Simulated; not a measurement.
# CHBGa (sextet): correlated methods under varied settings

Aim: run CHBGa (sextet) at one geometry under a spread of methods and options, and see what each costs and gives.

Computed with an electronic-structure code, Gaussian basis. Level: the settings change from run to run.

25 further runs of the same task are left out: 2 for a known fault of the program, 13 that didn't finish, 10 set aside as unsound or not needed.

### 1 What is computed

The geometry is a PBE0/def2-TZVP stationary point (not a proven minimum) of the parent state, kept for this charge and spin. No spin-orbit coupling is included. The filled d shell of Ga may be among the frozen orbitals whatever the setting's name suggests; the logs give the count.

4 atoms, charge 0, spin multiplicity 6.

Atoms are counted from 1 here; the program's logs count them from 0.

Bond lengths: B1–C2 1.411 Å, B1–Ga3 2.288 Å, C2–Ga3 1.922 Å, C2–H4 1.081 Å. Angles: C2–B1–Ga3 56.9°, B1–C2–Ga3 85.2°, B1–C2–H4 145.5°, Ga3–C2–H4 129.3°, B1–Ga3–C2 37.9°.

### 2 MRCISD+Q(9,8)/STO-3G

Input file in.yaml:

```yaml
crystal:
  periodic: [false, false, false]
  atoms:
    - {symbol: B, position_ang: [0.000000, -0.842273, 1.613915]}
    - {symbol: C, position_ang: [0.000000, 0.542660, 1.341522]}
    - {symbol: Ga, position_ang: [0.000000, 0.014935, -0.506930]}
    - {symbol: H, position_ang: [0.000000, 1.534624, 1.769961]}
basis:
  gaussian: {orbitals: STO-3G, point_charges: [{charge: -0.50, position_ang: [4.828, 0.524, -0.472]}]}
magnetization: {spin_polarized: false, initial_magnetization: 5}
correlation: {method: fic_mrcisd_q, electrons: all, active_space: {window: {electrons: 9, orbitals: 8}}}
accuracy: high
scf: {lower_state_search: off}
```

The run is started by

```sh
$ dft run in.yaml --threads 1 --pin off --events-out ev --progress --plain --max-ram 2393MiB
```

The log of the run, shortened:

```text
Functional definition: HF
  name "HF"
  cite "Fock, Z. Phys. 61, 126 (1930) doi:10.1007/BF01340294"
  parent pbe
[...]
453 factors; integrals over basis functions are off by at most 6.0e-9 eV
[...]
mean field -53418.98190147 eV, -1963.1113761926 hartree, gradient 1.9e-8 eV, S^2 8.750000; 0 other end points of the search recorded, 0 dependent functions left out
reference -53418.98190147 eV, -1963.1113761926 hartree; 24, 19 occupied and 5, 10 virtual orbitals, 453 factors
state -53420.12088590 eV, -1963.1532330985 hartree
contracted CI cycle   1: correlation 0.00000000 eV, 0.0000000000 hartree, residual 1.14e1 eV
contracted CI cycle   2: correlation -2.47195750 eV, -0.0908427626 hartree, residual 2.54e0 eV
contracted CI cycle   3: correlation -2.63731818 eV, -0.0969196554 hartree, residual 6.94e-1 eV
contracted CI cycle   4: correlation -2.64816351 eV, -0.0973182140 hartree, residual 2.38e-1 eV
contracted CI cycle   5: correlation -2.64943236 eV, -0.0973648433 hartree, residual 8.90e-2 eV
contracted CI cycle   6: correlation -2.64960738 eV, -0.0973712752 hartree, residual 4.18e-2 eV
contracted CI cycle   7: correlation -2.64964375 eV, -0.0973726117 hartree, residual 2.49e-2 eV
contracted CI cycle   8: correlation -2.64965789 eV, -0.0973731315 hartree, residual 1.56e-2 eV
contracted CI cycle   9: correlation -2.64966395 eV, -0.0973733543 hartree, residual 9.00e-3 eV
contracted CI cycle  10: correlation -2.64966600 eV, -0.0973734296 hartree, residual 5.32e-3 eV
contracted CI cycle  11: correlation -2.64966676 eV, -0.0973734572 hartree, residual 3.38e-3 eV
contracted CI cycle  12: correlation -2.64966705 eV, -0.0973734680 hartree, residual 2.12e-3 eV
contracted CI cycle  13: correlation -2.64966715 eV, -0.0973734718 hartree, residual 1.26e-3 eV
contracted CI cycle  14: correlation -2.64966720 eV, -0.0973734734 hartree, residual 9.26e-4 eV
contracted CI cycle  15: correlation -2.64966722 eV, -0.0973734744 hartree, residual 6.99e-4 eV
contracted CI cycle  16: correlation -2.64966723 eV, -0.0973734748 hartree, residual 4.52e-4 eV
contracted CI cycle  17: correlation -2.64966724 eV, -0.0973734750 hartree, residual 2.96e-4 eV
contracted CI cycle  18: correlation -2.64966724 eV, -0.0973734751 hartree, residual 1.90e-4 eV
contracted CI cycle  19: correlation -2.64966724 eV, -0.0973734751 hartree, residual 1.12e-4 eV
contracted CI cycle  20: correlation -2.64966724 eV, -0.0973734751 hartree, residual 6.48e-5 eV
state -53420.12088590 eV, -1963.1532330985 hartree; corrected -53422.96841748 eV, -1963.2578779540 hartree
Total energy: -53422.96841748 eV, -1963.2578779540 hartree
Checks for a lower state left out: stability, starts, cluster_reference, orbital_swaps, neighbouring_geometries, increment
```

It took 18 s on 1 thread of Intel Xeon at 2.50GHz, shared host.

From the report: 224 determinants; active occupations 1.99, 1.89, 1.00, 1.00, 1.00, 1.00, 0.99, 0.12.

### 3 MP2 on ROHF/cc-pVDZ

Input file in.yaml:

```yaml
crystal:
  periodic: [false, false, false]
  atoms:
    - {symbol: B, position_ang: [0.000000, -0.842273, 1.613915]}
    - {symbol: C, position_ang: [0.000000, 0.542660, 1.341522]}
    - {symbol: Ga, position_ang: [0.000000, 0.014935, -0.506930]}
    - {symbol: H, position_ang: [0.000000, 1.534624, 1.769961]}
basis:
  gaussian: {orbitals: cc-pVDZ}
magnetization: {spin_polarized: false, initial_magnetization: 5}
correlation: {method: mp2, electrons: valence}
accuracy: high
```

Same command.

The log of the run, shortened:

```text
Functional definition: HF
  name "HF"
  cite "Fock, Z. Phys. 61, 126 (1930) doi:10.1007/BF01340294"
  parent pbe
[...]
1313 factors; integrals over basis functions are off by at most 4.4e-9 eV
[...]
mean field -54044.06028495 eV, -1986.0825830921 hartree, gradient 3.2e-8 eV, S^2 8.750000; 3 other end points of the search recorded, 0 dependent functions left out
[...]
11 core orbitals not correlated: weight in the atoms' cores, before any rotation towards them, 1.000 or more for the frozen orbitals, at most 0.000 for the correlated occupied ones
reference -54044.06028495 eV, -1986.0825830921 hartree; 13, 8 occupied and 36, 41 virtual orbitals, 1313 factors
second order -5.32337109 eV of doubles, -0.08699929 eV of singles
Total energy: -54049.47065533 eV, -1986.2814105365 hartree
```

Run time: 26 s. Hardware: 1 thread of Intel Xeon at 2.50GHz, shared host.

### 4 MP2 on UHF/cc-pVDZ

Edit in.yaml of step 3 so:

```diff
@@ -9,4 +9,5 @@
   gaussian: {orbitals: cc-pVDZ}
-magnetization: {spin_polarized: false, initial_magnetization: 5}
+magnetization: {spin_polarized: true, initial_magnetization: 5}
 correlation: {method: mp2, electrons: valence}
-accuracy: high
+scf: {lower_state_search: light}
+output: {forces: true}
```

The command is unchanged.

The log of the run, shortened:

```text
Functional definition: HF
  name "HF"
  cite "Fock, Z. Phys. 61, 126 (1930) doi:10.1007/BF01340294"
  parent pbe
[...]
633 factors; integrals over basis functions are off by at most 1.3e-3 eV
[...]
mean field -54044.19298502 eV, -1986.0874597299 hartree, gradient 3.2e-6 eV, S^2 8.761422; 3 other end points of the search recorded, 0 dependent functions left out
11 core orbitals not correlated: weight in the atoms' cores, before any rotation towards them, 1.000 or more for the frozen orbitals, at most 0.000 for the correlated occupied ones
reference -54044.19298502 eV, -1986.0874597299 hartree; 13, 8 occupied and 36, 41 virtual orbitals, 633 factors
second order -5.25982658 eV of doubles, -0.00000000 eV of singles
[...]
Total energy: -54049.45281161 eV, -1986.2807547915 hartree
Atom 0 at     0.000000    -0.842273     1.613915 Å, force    -0.000000    -2.740469     1.774803 eV/Å
Atom 1 at     0.000000     0.542660     1.341522 Å, force    -0.000000     2.677843     0.820774 eV/Å
Atom 2 at     0.000000     0.014935    -0.506930 Å, force     0.000000    -0.203916    -3.143631 eV/Å
Atom 3 at     0.000000     1.534624     1.769961 Å, force     0.000000     0.266541     0.548055 eV/Å
Dipole moment:     0.000000     0.130910     0.387691 e Å
```

Wall time 19 s (1 thread of Intel Xeon at 2.50GHz, shared host).

From the report: ⟨S²⟩ of the determinant 8.761 (pure sextet: 8.75).

### 5 NEVPT4(SD)(7,8)/STO-3G

Input file in.yaml:

```yaml
crystal:
  periodic: [false, false, false]
  atoms:
    - {symbol: B, position_ang: [0.000000, -0.842273, 1.613915]}
    - {symbol: C, position_ang: [0.000000, 0.542660, 1.341522]}
    - {symbol: Ga, position_ang: [0.000000, 0.014935, -0.506930]}
    - {symbol: H, position_ang: [0.000000, 1.534624, 1.769961]}
basis:
  gaussian: {orbitals: STO-3G}
magnetization: {spin_polarized: false, initial_magnetization: 5}
hamiltonian: {pseudopotentials: {relativity: scalar}}
correlation: {method: fic_nevpt4_sd, electrons: all, active_space: {window: {electrons: 7, orbitals: 8}, states: [{multiplicity: 6, weights: [1, 1]}]}}
scf: {lower_state_search: full}
```

The command is unchanged.

The log of the run, shortened:

```text
Functional definition: HF
  name "HF"
  cite "Fock, Z. Phys. 61, 126 (1930) doi:10.1007/BF01340294"
  parent pbe
[...]
430 factors; integrals over basis functions are off by at most 3.6e-8 eV
[...]
mean field -53819.60957261 eV, -1977.8341715517 hartree, gradient 2.2e-6 eV, S^2 8.750000; 27 other end points of the search recorded, 0 dependent functions left out
reference -53819.60957261 eV, -1977.8341715517 hartree; 24, 19 occupied and 5, 10 virtual orbitals, 430 factors
state -53820.63790218 eV, -1977.8719619664 hartree
state -53819.85324082 eV, -1977.8431261934 hartree
state -53820.63790218 eV, -1977.8719619664 hartree; corrected -53823.49398392 eV, -1977.9769210346 hartree
state -53819.85324082 eV, -1977.8431261934 hartree; corrected -53822.63685996 eV, -1977.9454223100 hartree
Total energy: -53823.06542194 eV, -1977.9611716723 hartree
Relativity: scalar
```

It took 59 s on 1 thread of Intel Xeon at 2.50GHz, shared host.

From the report: 110 determinants; active occupations (of the averaged states) 1.47, 1.44, 1.01, 1.00, 0.99, 0.98, 0.07, 0.04.

### 6 The runs in one table

| level | correlated | functions | energy (eV) | time |
| --- | --- | --- | --- | --- |
| MRCISD+Q(9,8)/STO-3G (beside a point charge) | all | 29 | -53422.9684 | 18 s |
| MP2 on ROHF/cc-pVDZ | valence | 60 | -54049.4707 | 26 s |
| MP2 on UHF/cc-pVDZ | valence | 60 | -54049.4528 | 19 s |
| NEVPT4(SD)(7,8)/STO-3G (mean of several states, relativity set) | all | 29 | -53823.0654 | 59 s |

### 7 Outcome

| quantity | value |
| --- | --- |
| runs | 4 |
| quickest | MRCISD+Q(9,8)/STO-3G (beside a point charge), 18 s |
| slowest | NEVPT4(SD)(7,8)/STO-3G (mean of several states, relativity set), 59 s |

What this shows: Total energies in different bases, with other cores or another treatment of relativity can't be set against each other. NEVPT4(SD)(7,8)/STO-3G (mean of several states, relativity set) took 3 times as long as MRCISD+Q(9,8)/STO-3G (beside a point charge); the jobs differ in more than the method.
